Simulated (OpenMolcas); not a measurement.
# Pt⁴⁺ among point charges: CASSCF and CASPT2 levels and susceptibility, part 2 of 2

Aim: the splitting of the states of Pt⁴⁺ in the field of 5 point charges, its lowest levels with spin-orbit coupling and its magnetic susceptibility.

OpenMolcas 26.06; ANO-RCC-VDZP, DKH2, active space 6 electrons in 5 orbitals (5d), orbitals: per spin and parity. Surroundings: 5 point charges of -1.3 e arranged as a square pyramid (C4v), 1.8 Å from the ion, with the axial distance 1.656 Å.

### 7 CASPT2: IPEA 0.25, imaginary shift 0.1 (closed shells correlated: 4f 5s 5p)

a.inp

```
>>> COPY JOB001 $Project.JobIph
&CASPT2
Multistate=5 1 2 3 4 5
NoMult
Frozen=23
IPEA=0.25
Imaginary=0.1
MaxIter=60
WThr=0.0 0.3 0.05
PrWF=0.5
NoMix
>>> COPY JOB002 $Project.JobIph
&CASPT2
Multistate=45 1 2 3 4 5 6 7 8 9 10 11 12 13 14 15 16 17 18 19 20 21 22
23 24 25 26 27 28 29 30 31 32 33 34 35 36 37 38 39 40 41 42 43 44 45
NoMult
Frozen=23
IPEA=0.25
Imaginary=0.1
MaxIter=60
WThr=0.0 0.3 0.05
PrWF=0.5
NoMix
>>> COPY JOB003 $Project.JobIph
&CASPT2
Multistate=50 1 2 3 4 5 6 7 8 9 10 11 12 13 14 15 16 17 18 19 20 21 22
23 24 25 26 27 28 29 30 31 32 33 34 35 36 37 38 39 40 41 42 43 44 45 46
47 48 49 50
NoMult
Frozen=23
IPEA=0.25
Imaginary=0.1
MaxIter=60
WThr=0.0 0.3 0.05
PrWF=0.5
NoMix
```

Output:

```text
Orbital specifications:
      -----------------------

      Symmetry species                           1
                                                 a
      Frozen orbitals                           23
      Inactive orbitals                         11
      Active orbitals                            5
      Secondary orbitals                        20
      Deleted orbitals                           0
      Number of basis functions                 59
Type of calculation                        SS-CASPT2
      Fock operator                              state-specific
      IPEA shift                                 0.25
      Real shift                                 0.00
      Imaginary shift                            0.10
      The input orbitals will be transformed to quasi-canonical
Reference energy:      -18400.2139869898
      E2 (Non-variational):      -0.2686892974
      Shift correction:          -0.0001241390
      E2 (Variational):          -0.2688134364
      Total energy:          -18400.4828004262
      Residual norm:              0.0000002805
      Reference weight:           0.95164
      Contributions to the CASPT2 correlation energy
      Active & Virtual Only:         -0.0698460303
      One Inactive Excited:          -0.1130882090
      Two Inactive Excited:          -0.0857550581
Reference energy:      -18400.2139869898
      E2 (Non-variational):      -0.2686892974
      Shift correction:          -0.0001241390
      E2 (Variational):          -0.2688134364
      Total energy:          -18400.4828004262
      Residual norm:              0.0000002805
      Reference weight:           0.95164
      Contributions to the CASPT2 correlation energy
      Active & Virtual Only:         -0.0698460303
      One Inactive Excited:          -0.1130882090
      Two Inactive Excited:          -0.0857550581
::    CASPT2 Root  1     Total energy: -18400.48280043
::    CASPT2 Root  2     Total energy: -18400.48280043
::    CASPT2 Root  3     Total energy: -18400.46738298
::    CASPT2 Root  4     Total energy: -18400.46131158
::    CASPT2 Root  5     Total energy: -18400.41369326
Orbital specifications:
      -----------------------

      Symmetry species                           1
                                                 a
      Frozen orbitals                           23
      Inactive orbitals                         11
      Active orbitals                            5
      Secondary orbitals                        20
      Deleted orbitals                           0
      Number of basis functions                 59
Type of calculation                        SS-CASPT2
      Fock operator                              state-specific
      IPEA shift                                 0.25
      Real shift                                 0.00
      Imaginary shift                            0.10
      The input orbitals will be transformed to quasi-canonical
Reference energy:      -18400.1576527168
      E2 (Non-variational):      -0.2725218735
      Shift correction:          -0.0001097856
      E2 (Variational):          -0.2726316591
      Total energy:          -18400.4302843759
      Residual norm:              0.0000007323
      Reference weight:           0.95199
      Contributions to the CASPT2 correlation energy
      Active & Virtual Only:         -0.0720060331
      One Inactive Excited:          -0.1128004187
      Two Inactive Excited:          -0.0877154217
Reference energy:      -18400.1576527168
      E2 (Non-variational):      -0.2725218741
      Shift correction:          -0.0001097856
      E2 (Variational):          -0.2726316597
      Total energy:          -18400.4302843765
      Residual norm:              0.0000007323
      Reference weight:           0.95199
      Contributions to the CASPT2 correlation energy
      Active & Virtual Only:         -0.0720060325
      One Inactive Excited:          -0.1128004190
      Two Inactive Excited:          -0.0877154226
::    CASPT2 Root  1     Total energy: -18400.43028438
::    CASPT2 Root  2     Total energy: -18400.43028438
::    CASPT2 Root  3     Total energy: -18400.43025603
::    CASPT2 Root  4     Total energy: -18400.41262668
::    CASPT2 Root  5     Total energy: -18400.40688652
::    CASPT2 Root  6     Total energy: -18400.40142812
::    CASPT2 Root  7     Total energy: -18400.40142812
::    CASPT2 Root  8     Total energy: -18400.39573563
::    CASPT2 Root  9     Total energy: -18400.39573563
::    CASPT2 Root 10     Total energy: -18400.39385013
::    CASPT2 Root 11     Total energy: -18400.39485082
::    CASPT2 Root 12     Total energy: -18400.39485082
::    CASPT2 Root 13     Total energy: -18400.38038728
::    CASPT2 Root 14     Total energy: -18400.37815859
::    CASPT2 Root 15     Total energy: -18400.37604385
::    CASPT2 Root 16     Total energy: -18400.37604385
::    CASPT2 Root 17     Total energy: -18400.37425591
::    CASPT2 Root 18     Total energy: -18400.37380825
::    CASPT2 Root 19     Total energy: -18400.36540527
::    CASPT2 Root 20     Total energy: -18400.36540528
::    CASPT2 Root 21     Total energy: -18400.36479510
::    CASPT2 Root 22     Total energy: -18400.36516115
::    CASPT2 Root 23     Total energy: -18400.36516116
::    CASPT2 Root 24     Total energy: -18400.36037722
::    CASPT2 Root 25     Total energy: -18400.35098230
::    CASPT2 Root 26     Total energy: -18400.34718878
::    CASPT2 Root 27     Total energy: -18400.33216270
::    CASPT2 Root 28     Total energy: -18400.33801910
::    CASPT2 Root 29     Total energy: -18400.33801910
::    CASPT2 Root 30     Total energy: -18400.33022872
Orbital specifications:
      -----------------------

      Symmetry species                           1
                                                 a
      Frozen orbitals                           23
      Inactive orbitals                         11
      Active orbitals                            5
      Secondary orbitals                        20
      Deleted orbitals                           0
      Number of basis functions                 59
Type of calculation                        SS-CASPT2
      Fock operator                              state-specific
      IPEA shift                                 0.25
      Real shift                                 0.00
      Imaginary shift                            0.10
      The input orbitals will be transformed to quasi-canonical
Reference energy:      -18400.1303019345
      E2 (Non-variational):      -0.2707558491
      Shift correction:          -0.0001049809
      E2 (Variational):          -0.2708608300
      Total energy:          -18400.4011627645
      Residual norm:              0.0000006706
      Reference weight:           0.95297
      Contributions to the CASPT2 correlation energy
      Active & Virtual Only:         -0.0719795222
      One Inactive Excited:          -0.1110547506
      Two Inactive Excited:          -0.0877215763
Reference energy:      -18400.1130761048
      E2 (Non-variational):      -0.2744234285
      Shift correction:          -0.0001184696
      E2 (Variational):          -0.2745418980
      Total energy:          -18400.3876180028
      Residual norm:              0.0000006729
      Reference weight:           0.95101
      Contributions to the CASPT2 correlation energy
      Active & Virtual Only:         -0.0724591624
      One Inactive Excited:          -0.1154426046
      Two Inactive Excited:          -0.0865216615
::    CASPT2 Root  1     Total energy: -18400.40116276
::    CASPT2 Root  2     Total energy: -18400.38761800
::    CASPT2 Root  3     Total energy: -18400.38761800
::    CASPT2 Root  4     Total energy: -18400.38233021
::    CASPT2 Root  5     Total energy: -18400.36795845
::    CASPT2 Root  6     Total energy: -18400.37110760
::    CASPT2 Root  7     Total energy: -18400.36400278
::    CASPT2 Root  8     Total energy: -18400.35628458
::    CASPT2 Root  9     Total energy: -18400.35628458
::    CASPT2 Root 10     Total energy: -18400.35476954
::    CASPT2 Root 11     Total energy: -18400.35373588
::    CASPT2 Root 12     Total energy: -18400.35373588
::    CASPT2 Root 13     Total energy: -18400.34316760
::    CASPT2 Root 14     Total energy: -18400.33755309
::    CASPT2 Root 15     Total energy: -18400.33517642
::    CASPT2 Root 16     Total energy: -18400.32969002
::    CASPT2 Root 17     Total energy: -18400.33349988
::    CASPT2 Root 18     Total energy: -18400.33019256
::    CASPT2 Root 19     Total energy: -18400.33019257
::    CASPT2 Root 20     Total energy: -18400.32034470
::    CASPT2 Root 21     Total energy: -18400.31422133
::    CASPT2 Root 22     Total energy: -18400.31422133
::    CASPT2 Root 23     Total energy: -18400.31198264
::    CASPT2 Root 24     Total energy: -18400.31198264
::    CASPT2 Root 25     Total energy: -18400.30931293
::    CASPT2 Root 26     Total energy: -18400.30043926
::    CASPT2 Root 27     Total energy: -18400.29105687
::    CASPT2 Root 28     Total energy: -18400.29735837
::    CASPT2 Root 29     Total energy: -18400.29735837
::    CASPT2 Root 30     Total energy: -18400.28698216
```

Time for this run: 19 s (1 thread of Arm Neoverse V2, shared host).

SS-CASPT2: lowest energy less the reference's lowest, -0.2688 hartree; reference weights 0.941 to 0.953.

States without spin-orbit coupling:

| state | degeneracy | E (cm-1) | free-ion L (%) |
| --- | --- | --- | --- |
| quintet | 2 | 0 | D (100) |
| quintet | 1 | 3384 | D (100) |
| quintet | 1 | 4716 | D (100) |
| triplet | 2 | 11526 | H (50) |
| triplet | 1 | 11532 | G (39) |
| quintet | 1 | 15167 | D (100) |
| triplet | 1 | 15401 | F (44) |
| triplet | 1 | 16661 | H (63) |
| triplet | 2 | 17859 | H (72) |
| singlet | 1 | 17917 | G (50) |
| triplet | 2 | 19109 | H (58) |
| triplet | 2 | 19303 | G (33) |
| triplet | 1 | 19522 | G (46) |
| singlet | 2 | 20890 | I (58) |
| singlet | 1 | 22051 | D (43) |
| triplet | 1 | 22477 | H (89) |
| triplet | 1 | 22966 | H (68) |
| triplet | 2 | 23430 | F (55) |
| triplet | 1 | 23823 | F (64) |
| triplet | 1 | 23921 | P (44) |
| singlet | 1 | 24514 | G (50) |
| singlet | 1 | 25205 | I (68) |
| triplet | 2 | 25765 | G (52) |
| triplet | 2 | 25819 | P (45) |

With spin-orbit coupling:

```
E (cm-1)  Degeneracy  2S+1               g
       0           1     5                
     170           1     5                
     230           2     5  0.00 0.00 2.09
    1000           1     5                
    2250           2     5  0.00 0.00 8.48
    5670           1     5                
    6520           1     5                
    7010           1     3                
    7290           2     5  0.00 0.00 4.28
    8100           1     5                
    8910           1     5                
   10150           1     5                
   10470           2     5  0.00 0.00 1.94
   11520           1     5                
   12170           2     5  0.00 0.00 0.70
   14690           1     3                
   15040           2     3  0.00 0.00 0.29
   15240           1     3                
   17800           1     5                
   18470           2     5  0.00 0.00 0.73
   18760           1     3                
   19040           1     3                
   19650           1     3                
   19980           1     3
```

Powder χT (cm³ K/mol): 0.04 at 2 K, 0.09 at 5 K, 0.18 at 10 K, 0.36 at 20 K, 0.92 at 50 K, 1.96 at 100 K, 2.69 at 150 K, 3.12 at 200 K, 3.39 at 250 K, 3.57 at 300 K.

### 8 The methods side by side

A. CASSCF
B. SS-CASPT2, IPEA 0.25, imaginary shift 0.1 (closed shells correlated: 4f 5s 5p)

| method | ground state | first state of that spin (cm-1) | first gap with spin-orbit (cm-1) | χT at 300 K |
| --- | --- | --- | --- | --- |
| A | quintet | quintet 3612 | 175.7 | 3.64 |
| B | quintet | quintet 3384 | 170.1 | 3.57 |

### 9 Summary of results

This closing draws on all 2 parts.

| quantity | value |
| --- | --- |
| method | SS-CASPT2, IPEA 0.25, imaginary shift 0.1 (closed shells correlated: 4f 5s 5p) |
| spin-free ground state | quintet, 2-fold in its orbital part |
| first state of the same spin within the active space | quintet at 3380 cm⁻¹ |
| lowest level | 1-fold |
| next level | 170.1 cm⁻¹ |
| χT at 300 K | 3.57 cm³ K/mol |
| effective moment at 300 K | 5.34 μB |

Cost by method:

| method | time of its own steps | time with the reference |
| --- | --- | --- |
| A. CASSCF | 22 s | 22 s |
| B. SS-CASPT2, IPEA 0.25, imaginary shift 0.1, +4f 5s 5p | 19 s | 41 s |

Times are of one thread on a shared host.

What this shows: The spin-free ground state (quintet) comes to 100 % from free-ion D terms and keeps the highest spin of the shell. χT at 300 K is 3.57, against 3.01 cm³ K/mol for the spin alone, so orbital moment adds to it. An active space of the d shell alone favours high spin; real ions in strong fields can be low spin. The field of point charges can differ much from that of real complexes. With metal d orbitals alone active, the gaps between spin states are rough; where two lie within a few thousand cm-1, their order is open. Point charges carry no covalency, so the field is a model and not that of real ligands.
